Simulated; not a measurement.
# GeCl2: further runs on a relaxed guess, part 2 of 3

Aim: for this structure of GeCl2, compute bands, density of states and charges, tighten the relaxation, test it by its phonons and see how the gap depends on the functional.

DFT PBE+D3(BJ), scalar-relativistic, plane waves, PAW.

## Step 3: Tight relaxation for the response runs, on the response runs' mesh and smearing

input.yaml reads:

```yaml
crystal:
  lattice:
    - [3.8915638131, -3.3e-09, 0.0]
    - [-1.9457819037, 3.3701931242, 0.0]
    - [0.0, 0.0, 41.7503702898]
  atoms:
    - { symbol: Ge, position: [0.0, 0.0, 0.2037322733] }
    - { symbol: Ge, position: [0.3333333333, 0.6666666667, 0.3471610443] }
    - { symbol: Cl, position: [0.6666666667, 0.3333333333, 0.1679935737] }
    - { symbol: Cl, position: [0.3333333333, 0.6666666667, 0.2393553882] }
    - { symbol: Cl, position: [0.6666666667, 0.3333333333, 0.3828997439] }
    - { symbol: Cl, position: [0.0, 0.0, 0.3115379294] }
  periodic: [true, true, false]
basis:
  ecutwfc: 420
kpoints:
  mp_grid: { grid: [6, 6, 1] }
hamiltonian:
  xc: pbe
  dispersion: d3bj
scf:
  occupations: { method: fixed }
output:
  forces: true
  stress: true
  eigenvalues: true
  write_density: true
  write_potential: true
  elf: true
  volumetric_format: npy
relax:
  adjacent_minimum: "off"
  f_tol: 0.001
  max_steps: 60
  cell: { stress_2d_tol: 0.005 }
```

The run is started by

```sh
dft run input.yaml --threads 1 --pin off --max-ram 2048MiB --backend cpu --events-out ev --progress --plain --runs-dir out
```

The program printed:

```text
Warning: RAYON_NUM_THREADS=1 ignored (pool sized by the plan → 1); use --threads N
[... 9 set-up lines as earlier in the session ...]
Crystal: 6 atoms, lattice volume = 547.570 Å³
Basis set: ecut = 420 eV, 10843 PW (Γ), exchange–correlation on 54×54×576 points (8 copies of the dense FFT grid, shifted against one another)
Bands: 34, of which v1, the nominal top of the filled ones, is band 28 counted from 1 (27 counted from 0)
[... 2 set-up lines as earlier in the session ...]
k-points: 7 of 36
[... 8 set-up lines as earlier in the session ...]
SCF iter   1: F=—  HF=-12913.575262 eV  |F-HF|=—  |Δ(HF+E_count)|=         —  Δρ=7.59e-4  dr2=6.61e-3  ethr=1.77e-3  ⟨swp⟩=5.7  Hψ=999  notcnv=0  defer=27
preconditioner: auto → Resta (q_TF=auto, 1.866 Å⁻¹)  ε∞=2.0  [insulator: Δε(μ)=2.683 eV  Ē_g=9.657 eV  n_scr=30 (ndim 8)  ℏωp=9.5 eV  f_vac=0.706  ε∞_Penn≈2.0  vacuum switching on, ρ_ref=6.8e-3 e/Å³]
SCF iter   2: F=—  HF=-12913.573189 eV  |F-HF|=—  |Δ(HF+E_count)|=   2.07e-3  Δρ=4.73e-4  dr2=2.93e-3  ethr=1.18e-5  ⟨swp⟩=3.7  Hψ=614  notcnv=0  defer=27
SCF iter   3: F=—  HF=-12913.573123 eV  |F-HF|=—  |Δ(HF+E_count)|=   6.62e-5  Δρ=2.58e-4  dr2=1.11e-3  ethr=5.24e-6  ⟨swp⟩=3.0  Hψ=324  notcnv=0  defer=27
SCF iter   4: F=—  HF=-12913.573165 eV  |F-HF|=—  |Δ(HF+E_count)|=   4.15e-5  Δρ=1.04e-4  dr2=8.16e-5  ethr=1.98e-6  ⟨swp⟩=2.4  Hψ=327  notcnv=0  defer=27
SCF iter   5: F=—  HF=-12913.573312 eV  |F-HF|=—  |Δ(HF+E_count)|=   1.48e-4  Δρ=3.89e-5  dr2=9.33e-6  ethr=1.46e-7  ⟨swp⟩=2.9  Hψ=453  notcnv=0  defer=27
SCF iter   6: F=—  HF=-12913.573320 eV  |F-HF|=—  |Δ(HF+E_count)|=   7.78e-6  Δρ=1.03e-5  dr2=5.52e-7  ethr=1.67e-8  ⟨swp⟩=2.0  Hψ=420  notcnv=0  defer=27
SCF iter   7: F=—  HF=-12913.573320 eV  |F-HF|=—  |Δ(HF+E_count)|=   1.66e-7  Δρ=3.44e-6  dr2=1.52e-7  ethr=1.79e-10  ⟨swp⟩=24.3  Hψ=2702  notcnv=0
SCF iter   8: F=-12913.573320 eV  HF=-12913.573320 eV  |F-HF|=1.92e-8  |Δ(HF+E_count)|=   2.34e-8  Δρ=8.42e-7  dr2=3.49e-9  ethr=1.79e-10  ⟨swp⟩=10.7  Hψ=1650  notcnv=0
WARN: dispersion: an atom stands within reach of a switch of its C6 between two reference coordination numbers of its element: through that C6 alone, e_disp changes by 0.025 eV or more while the distances to its neighbours run over a stretch of 0.05 Å that contains this geometry (sites counted from 0 in the run's list of atoms or, in a supercell that it derives, in that cell's: here a list of 6) — site 0 (Ge): coordination number 3.798 (about 3.35 to 4.25 with every neighbour 0.05 Å farther or nearer), switch near 3.408 between the references 3.897 (weight 0.96) and 2.919 (weight 0.04), e_disp changing by some 0.03 eV; site 1 (Ge): coordination number 3.798 (about 3.35 to 4.25 with every neighbour 0.05 Å farther or nearer), switch near 3.408 between the references 3.897 (weight 0.96) and 2.919 (weight 0.04), e_disp changing by some 0.03 eV; some 0.06 eV in sum. This is how the published method behaves, and the energy and the forces stay consistent. Where you compare this geometry's total energy with another's, compare their components.e_disp too, and, where the geometries are yours to choose, keep both on one side of the switch, which a site's coordination number tells: a relaxation that ends in reach of it can search the other side under relax.adjacent_minimum: search, except where no move that the cell, the constraints and the symmetry allow carries the atom there
SCF 1 converged in 8 iterations: F = -12913.573320 eV  dr2 = 3.49e-9
relax step   1: F+E_penalty+E_count = -12913.57332038 eV  Δ(F+E_penalty+E_count) = +0.000e0 eV  max|allowed force component| = 6.239e-3 eV/Å  Δτ_max = 0.0000 Å  P = +0.018 N/m  Ω = 547.570 Å³  fix = [c, alpha, beta]  reactions: c +0.000 N/m  (8 SCF iters, dr2 threshold 1.00e-7 eV, accepted)
[... 14 lines left out ...]
relax step   2: F+E_penalty+E_count = -12913.57331161 eV  Δ(F+E_penalty+E_count) = +8.779e-6 eV  max|allowed force component| = 8.091e-3 eV/Å  Δτ_max = 0.0119 Å  P = +0.017 N/m  Ω = 548.031 Å³  energy of the carried Pulay correction = -7.210e-6 eV  fix = [c, alpha, beta]  (7 SCF iters, dr2 threshold 2.43e-9 eV, rejected (line search))
[... 16 lines left out ...]
relax step   3: F+E_penalty+E_count = -12913.57334489 eV  Δ(F+E_penalty+E_count) = -2.451e-5 eV  max|allowed force component| = 7.555e-4 eV/Å  Δτ_max = 0.0053 Å  P = +0.012 N/m  Ω = 547.937 Å³  energy of the carried Pulay correction = -5.731e-6 eV  fix = [c, alpha, beta]  reactions: c +0.000 N/m  (11 SCF iters, accepted)
[... 11 lines left out ...]
relax step   4: F+E_penalty+E_count = -12913.57334466 eV  Δ(F+E_penalty+E_count) = +2.307e-7 eV  max|allowed force component| = 6.645e-4 eV/Å  Δτ_max = 0.0004 Å  P = +0.008 N/m  Ω = 548.018 Å³  energy of the carried Pulay correction = -7.007e-6 eV  fix = [c, alpha, beta]  reactions: c +0.000 N/m  (6 SCF iters, dr2 threshold 1.03e-10 eV, accepted)
[... 11 lines left out ...]
relax step   5: F+E_penalty+E_count = -12913.57334369 eV  Δ(F+E_penalty+E_count) = +9.708e-7 eV  max|allowed force component| = 8.698e-5 eV/Å  Δτ_max = 0.0002 Å  P = +0.001 N/m  Ω = 548.133 Å³  energy of the carried Pulay correction = -8.802e-6 eV  fix = [c, alpha, beta]  reactions: c +0.000 N/m  (6 SCF iters, dr2 threshold 4.85e-11 eV, accepted)
[... 14 lines left out ...]
relax step   6: F+E_penalty+E_count = -12913.57335504 eV  Δ(F+E_penalty+E_count) = -1.135e-5 eV  max|allowed force component| = 8.821e-5 eV/Å  Δτ_max = 0.0000 Å  P = +0.001 N/m  Ω = 548.133 Å³  fix = [c, alpha, beta]  reactions: c +0.000 N/m  stress off target by 5.51e-4 N/m on what of the cell is left free  SCF on the basis re-selected at this cell (its energy is not comparable with the rows above)  (9 SCF iters)
basis re-selected at this cell: Δ(F+E_penalty+E_count) = -1.135e-5 eV, ΔP = -0.000 N/m vs the last step (what re-selecting the basis moved, of the pressure what is left beyond the Pulay correction that the steps carried, after the strain that the cell walked since its last selection, with what the two solves' SCF thresholds leave and, on support functions, any second-order correction that the steps lacked; it is no measure of the basis error at this ecutwfc). This SCF's stress stands 5.51e-4 N/m from its target on what of the cell is left free (relax.cell.stress_2d_tol is 5.00e-3 N/m) and its largest allowed force component is 8.82e-5 eV/Å (relax.f_tol is 1.00e-3 eV/Å): within both
dispersion: the relaxed geometry stands within reach of a switch of an atom's C6, across which e_disp changes (each atom's share, over what another start of this relaxation can change, by strains that relax.cell.fix and crystal.periodic leave, which move a neighbour at the mean distance by 0.05 Å at the most, and each atom moved with its periodic images by 0.025 Å at the most, and none along a coordinate that relax.constraints holds: site 0 (Ge), some 0.03 eV, crossed with farther neighbours; site 1 (Ge), some 0.03 eV, crossed with farther neighbours; some 0.05 eV in sum): a start on the other side of the switch can end at another minimum, lower or higher, and the walk did not compare the two: the search finds no start: the shortest move that carries the atoms past their switches is longer than one may be, or their switch too gentle for it, or the run's symmetry leaves no such move, or it raises the dispersion energy and nothing straight past it gives that back (hamiltonian.dispersion, Limitations)
SCF converged after 9 iterations
Free energy (F): -12913.573355 eV
Harris-Foulkes:  -12913.573355 eV  (|F-HF|=2.78e-10)
Internal energy: -12913.573355 eV  (E = F + TS)
E sigma→0 (E₀):  -12913.573355 eV
Fermi energy:    -7.004414 eV
--- Per-component energies (eV) ---
  E_band       = -1058.723611
  E_kinetic    = 857.403024
  E_local      = -152335.729254  (includes V_loc(G=0)·N_el)
  E_nonlocal   = 936.467209
  E_hartree    = 75338.883267
  E_xc         = -577.055560
  E_vxc        = -612.901592  (∫ρ·V_xc dr)
  E_paw        = -6659.552738  (= ΣΔE_a)
  E_vpaw       = -581.730538  (= ΣTr[D̂ρ^β])
  E_aug_tail   = 0.001039  (compensation charges beyond the density's cutoff)
  E_ewald      = 69527.031751
  E_disp       = -1.022094  (pairwise vdW)
  E_smearing   = -0.000000  (= −TS)
  E_closure    = 0.000000  (closes the sum)
  Σ components = -12913.573355   (vs F -12913.573355, Δ=0.00e0)
--- Forces (eV/Å), atoms counted from 1 ---
  atom   1  Ge    -0.00000000     0.00000000     0.00002029
  atom   2  Ge     0.00000000     0.00000000    -0.00002029
  atom   3  Cl    -0.00000000     0.00000000     0.00008821
  atom   4  Cl     0.00000000    -0.00000000    -0.00005669
  atom   5  Cl     0.00000000    -0.00000000    -0.00008821
  atom   6  Cl    -0.00000000     0.00000000     0.00005669
  max |Σ_I F_I| component: 3.72e-17 eV/Å
--- 2D stress c σ (N/m, compression-positive) ---
        0.000551       0.000000       0.000000
        0.000000       0.000551      -0.000000
        0.000000      -0.000000       0.000000
  P = ½ c Tr σ = 0.0006 N/m
--- Band table (eV; the first three rows and the last of 7) ---
  k-point 0: bands = ["-30.8504", "-30.8504", "-30.8476", "-30.8476", "-30.8476", "-30.8476", "-30.8454", "-30.8454", "-30.8454", "-30.8454", "-21.6671", "-21.5975", "-21.0299", "-20.9484", "-13.4491", "-13.3493", "-9.0386", "-8.8371", "-8.8371", "-8.7710", "-8.7710", "-8.7163", "-8.7163", "-8.6827", "-8.6827", "-8.5744", "-7.7761", "-7.3021", "-4.3418", "-4.2820", "-2.9274", "-2.9274", "-2.9029", "-2.9029"]
[... 3 lines left out ...]
--- Relaxed structure (5 steps of the walk, 4 accepted, 1 SCFs on fresh bases) ---
  F+E_penalty+E_count = -12913.57335504 eV   max|allowed force component| = 8.821e-5 eV/Å   (the final SCF, on the basis selected at the relaxed cell)
  cell:  # Å, volume = 548.1334 Å³
    - [3.893567080263918, -3.2971446843508768e-9, -3.825457005875067e-85]
    - [-1.946783537276548, 3.37192800449593, 4.299579783456475e-83]
    - [-4.104114354020608e-84, 5.30267763059371e-82, 41.7503702898]
  atoms:
    - { symbol: Ge, position: [-3.055785478980856e-20, -2.9880110880052974e-29, 0.20365530751341954] }
    - { symbol: Ge, position: [0.3333333333333333, 0.6666666666666666, 0.3472380100865805] }
    - { symbol: Cl, position: [0.6666666666666667, 0.3333333333333333, 0.1679538001806909] }
    - { symbol: Cl, position: [0.3333333333333333, 0.6666666666666666, 0.23923643711742523] }
    - { symbol: Cl, position: [0.6666666666666667, 0.3333333333333333, 0.3829395174193092] }
    - { symbol: Cl, position: [4.7227346979815665e-20, 4.61791923640986e-29, 0.3116568804825749] }
```

Run time: 39 s. Hardware: 1 thread of Intel Xeon 6975P-C (Granite Rapids), shared host; peak memory 0.71 GiB.

Step by step:

```
step  energy from step 1 (eV/cell)  largest force component (eV/Å)  area (Å²)
   1                        0.0000                          0.0062     13.115
   2                        0.0000                          0.0081     13.126
   3                        0.0000                          0.0008     13.124
   4                        0.0000                          0.0007     13.126
   5                        0.0000                          0.0001     13.129
   6                        0.0000                          0.0001     13.129
```

Step 1 is the start. The plane-wave basis is chosen anew at step 6, where the geometry repeats and the energy can jump. Not accepted: step 2.

```
                                                before           after
                                 a (Å)           3.892           3.894
                                 b (Å)           3.892           3.894
                                 γ (°)           120.0           120.0
                        area (Å²/atom)            2.19            2.19
thickness between outermost nuclei (Å)            8.97            8.98
                 shortest distance (Å)           2.694           2.694
                           layer group  p-3m1 (No. 72)  p-3m1 (No. 72)
```

Density in a lattice plane of the grid's cell (edges 3.89 and 41.75 Å, at 0.000 of the third edge), which holds Ge and Cl.

Ten even steps from ' ' (-0.01 e/Å³) to '@' (42.43 e/Å³):
```
            
            
            
            
            
            
            
            
            
            
            
            
            
            
            
@@          
            
            
            
            
```
Columns run along the first of these edges and rows up along the second, over one cell in 6 and 20 even steps from the bottom left corner. Atoms in the plane (fractional): Ge at (1.00, 0.20), Cl at (0.00, 0.31).

ELF in the same plane.

Ten even steps from ' ' (0.00) to '@' (0.88):
```
            
            
            
            
            
            
            
            
            
            
            
    ++##++  
::  ::--::  
@@@@++  ++@@
    **%%**  
  --::  ::--
    ++##++  
            
            
            
```
Columns run along the first of these edges and rows up along the second, over one cell in 6 and 20 even steps from the bottom left corner. Atoms in the plane (fractional): Ge at (1.00, 0.20), Cl at (0.00, 0.31).

Both are smooth fields of the valence electrons: close to the nuclei they are not physical.

Outside the cores ELF peaks at 0.90 in the shell around Cl, 0.8 Å from Cl; 0.47 in the shell around Ge, 0.9 Å from Ge.

## Step 4: Phonon dispersion

input.yaml reads:

```yaml
crystal:
  lattice:
    - [3.8935670803, -3.3e-09, 0.0]
    - [-1.9467835373, 3.3719280045, 0.0]
    - [0.0, 0.0, 41.7503702898]
  atoms:
    - { symbol: Ge, position: [0.0, 0.0, 0.2036553075] }
    - { symbol: Ge, position: [0.3333333333, 0.6666666667, 0.3472380101] }
    - { symbol: Cl, position: [0.6666666667, 0.3333333333, 0.1679538002] }
    - { symbol: Cl, position: [0.3333333333, 0.6666666667, 0.2392364371] }
    - { symbol: Cl, position: [0.6666666667, 0.3333333333, 0.3829395174] }
    - { symbol: Cl, position: [0.0, 0.0, 0.3116568805] }
  periodic: [true, true, false]
basis:
  ecutwfc: 420
kpoints:
  mp_grid: { grid: [6, 6, 1] }
hamiltonian:
  xc: pbe
  dispersion: d3bj
scf:
  occupations: { method: fixed }
output:
  eigenvalues: true
phonons:
  method: dfpt
  eigenvectors: true
  qmesh: [3, 3, 1]
  temperatures: { t_max: 1000, t_step: 100 }
  qpath:
    path:
      - [[0.0, 0.0, 0.0], [0.5, 0.0, 0.0], [0.33333333, 0.33333333, 0.0], [0.0, 0.0, 0.0], [0.0, 0.0, 0.5], [0.5, 0.0, 0.5], [0.33333333, 0.33333333, 0.5], [0.0, 0.0, 0.5]]
      - [[0.5, 0.0, 0.5], [0.5, 0.0, 0.0]]
      - [[0.33333333, 0.33333333, 0.5], [0.33333333, 0.33333333, 0.0]]
    npoints: 8
```

The run is started by

```sh
dft run input.yaml --threads 1 --pin off --max-ram 2048MiB --backend cpu --events-out ev --progress --plain --runs-dir out
```

The program printed:

```text
Warning: crystal.symmetry: narrowed to the stabiliser of the run's FFT grids — unitary ops 12 → 6. A phonons.method: dfpt run fills in the rows of the dynamical matrix that it does not solve by its symmetry operations, which is exact only for operations that map its FFT grids onto themselves: filled in by any other, the frequencies could depend on the order in which like atoms are typed, or, by more than the grids' own error, on where the crystal sits among the grids' points. Excluded: 6 operations. The run can therefore solve more perturbations, solve them on more k-points, or both, and cost more. For want of the inversions among the excluded, the run solves 3 more atoms at a wavevector off the zone centre, unless another operation that is kept relates them there. What has been solved is averaged at the end over the group as it would stand without this narrowing, so modes that an excluded operation of that group ties stay degenerate at the zone centre, at a listed wavevector and on phonons.qmesh. The frequencies solved at two wavevectors that only an excluded operation relates can part slightly; on phonons.qmesh the dispersion is of the mean of their matrices. The dense grid has 27×27×288 points. For the translation: 6 operations, by (0.33333333, 0.66666667, 0.55089332) in fractions of the vectors along which the grid is laid, which is no whole number of grid spacings to 0.0001 of a spacing. Where that is a fraction whose denominator has no prime factor over 5 and divides a length that a grid can have (4096 at the most), another basis.ecutrho_ratio of 4 or more, another basis.ecutwfc, or accuracy: high, or medium where the input is at high, can give a grid that fits it (a half needs an even number of points, a quarter a multiple of four); the run can then solve fewer perturbations, or solve them on fewer k-points, but it stands on another grid, and a grid that fits is not thereby better converged. Where it is not, no grid fits. A small offset from such a fraction is changed by typing the atoms to more digits, or about another origin; another origin leaves a centring's translation as it is, and the part of a screw's or a glide's along its axis or plane. phonons.method: fd is no sure way round: it reduces its displacements by the same operations, its group is not narrowed and it draws no notice of that. dft run --dry-run shows the grid and draws this notice; the count of symmetry operations that it prints for the crystal is that of the run's own SCF. More: phonons.method in the input reference, under Limitations
Warning: RAYON_NUM_THREADS=1 ignored (pool sized by the plan → 1); use --threads N
[... 9 set-up lines as earlier in the session ...]
Crystal: 6 atoms, lattice volume = 548.133 Å³
Basis set: ecut = 420 eV, 10843 PW (Γ), exchange–correlation on 54×54×576 points (8 copies of the dense FFT grid, shifted against one another)
Bands: 34, of which v1, the nominal top of the filled ones, is band 28 counted from 1 (27 counted from 0)
[... 1 set-up line as earlier in the session ...]
k-points: 7 of 36 (irreducible under 6 space group operations, time reversal used)
[... 8 set-up lines as earlier in the session ...]
SCF iter   1: F=—  HF=-12913.575378 eV  |F-HF|=—  |Δ(HF+E_count)|=         —  Δρ=7.58e-4  dr2=6.67e-3  ethr=1.77e-3  ⟨swp⟩=5.7  Hψ=1001  notcnv=0  defer=26
preconditioner: auto → Resta (q_TF=auto, 1.865 Å⁻¹)  ε∞=2.0  [insulator: Δε(μ)=2.677 eV  Ē_g=9.655 eV  n_scr=30 (ndim 8)  ℏωp=9.5 eV  f_vac=0.706  ε∞_Penn≈2.0  vacuum switching on, ρ_ref=6.8e-3 e/Å³]
SCF iter   2: F=—  HF=-12913.573202 eV  |F-HF|=—  |Δ(HF+E_count)|=   2.18e-3  Δρ=4.73e-4  dr2=2.95e-3  ethr=1.19e-5  ⟨swp⟩=3.3  Hψ=564  notcnv=0  defer=27
SCF iter   3: F=—  HF=-12913.573128 eV  |F-HF|=—  |Δ(HF+E_count)|=   7.37e-5  Δρ=2.58e-4  dr2=1.10e-3  ethr=5.27e-6  ⟨swp⟩=3.1  Hψ=350  notcnv=0  defer=28
SCF iter   4: F=—  HF=-12913.573170 eV  |F-HF|=—  |Δ(HF+E_count)|=   4.20e-5  Δρ=1.07e-4  dr2=9.07e-5  ethr=1.96e-6  ⟨swp⟩=2.9  Hψ=400  notcnv=0  defer=27
SCF iter   5: F=—  HF=-12913.573205 eV  |F-HF|=—  |Δ(HF+E_count)|=   3.48e-5  Δρ=3.82e-5  dr2=9.23e-6  ethr=1.62e-7  ⟨swp⟩=2.9  Hψ=464  notcnv=0  defer=27
SCF iter   6: F=—  HF=-12913.573218 eV  |F-HF|=—  |Δ(HF+E_count)|=   1.28e-5  Δρ=7.33e-6  dr2=3.06e-7  ethr=1.65e-8  ⟨swp⟩=2.0  Hψ=420  notcnv=0  defer=27
SCF iter   7: F=—  HF=-12913.573355 eV  |F-HF|=—  |Δ(HF+E_count)|=   1.37e-4  Δρ=1.46e-6  dr2=1.03e-8  ethr=5.46e-10  ⟨swp⟩=3.4  Hψ=541  notcnv=0  defer=27
SCF iter   8: F=—  HF=-12913.573355 eV  |F-HF|=—  |Δ(HF+E_count)|=   3.76e-8  Δρ=6.70e-7  dr2=4.14e-9  ethr=1.84e-11  ⟨swp⟩=2.7  Hψ=429  notcnv=0  defer=27
SCF iter   9: F=—  HF=-12913.573355 eV  |F-HF|=—  |Δ(HF+E_count)|=   1.01e-9  Δρ=1.73e-7  dr2=1.15e-10  ethr=7.39e-12  ⟨swp⟩=2.9  Hψ=476  notcnv=0  defer=28
SCF iter  10: F=-12913.573355 eV  HF=-12913.573355 eV  |F-HF|=3.93e-10  |Δ(HF+E_count)|=  4.37e-11  Δρ=3.41e-8  dr2=6.98e-12  ethr=1.00e-12  ⟨swp⟩=18.9  Hψ=2059  notcnv=0
WARN: dispersion: an atom stands within reach of a switch of its C6 between two reference coordination numbers of its element: through that C6 alone, e_disp changes by 0.025 eV or more while the distances to its neighbours run over a stretch of 0.05 Å that contains this geometry (sites counted from 0 in the run's list of atoms or, in a supercell that it derives, in that cell's: here a list of 6) — site 0 (Ge): coordination number 3.797 (about 3.35 to 4.25 with every neighbour 0.05 Å farther or nearer), switch near 3.408 between the references 3.897 (weight 0.95) and 2.919 (weight 0.05), e_disp changing by some 0.03 eV; site 1 (Ge): coordination number 3.797 (about 3.35 to 4.25 with every neighbour 0.05 Å farther or nearer), switch near 3.408 between the references 3.897 (weight 0.95) and 2.919 (weight 0.05), e_disp changing by some 0.03 eV; some 0.06 eV in sum. This is how the published method behaves, and the energy and the forces stay consistent. Where you compare this geometry's total energy with another's, compare their components.e_disp too, and, where the geometries are yours to choose, keep both on one side of the switch, which a site's coordination number tells: a relaxation that ends in reach of it can search the other side under relax.adjacent_minimum: search, except where no move that the cell, the constraints and the symmetry allow carries the atom there
SCF 1 converged in 10 iterations: F = -12913.573355 eV  dr2 = 6.98e-12
NSCF: frozen V_eff on 7 k-points
NSCF: frozen V_eff on 13 k-points
DFPT response loops at q = (0, 0, 0) (fractional): preconditioner auto → none (the input reference at scf.mixing.eps_inf says where Resta's filter doesn't serve); β = 0.50; Broyden in place of MSR1
NSCF: frozen V_eff on 42 k-points
DFPT response loops at q = (0, 0.3333333333333333, 0) (fractional): mixed as the last ones told, above
phonons.qmesh, q = [0.0000, 0.3333, 0.0000]: its response loops start from zero, take more passes and end by a threshold: the memory limit or budget leaves too little room for the subspace of the ground state's own states beside the solves, or none could be made (phonons.method)
```

Wall time 9.7 min (1 thread of Intel Xeon 6975P-C (Granite Rapids), shared host).

It was stopped at the time limit.

[end of part 2 of 3]
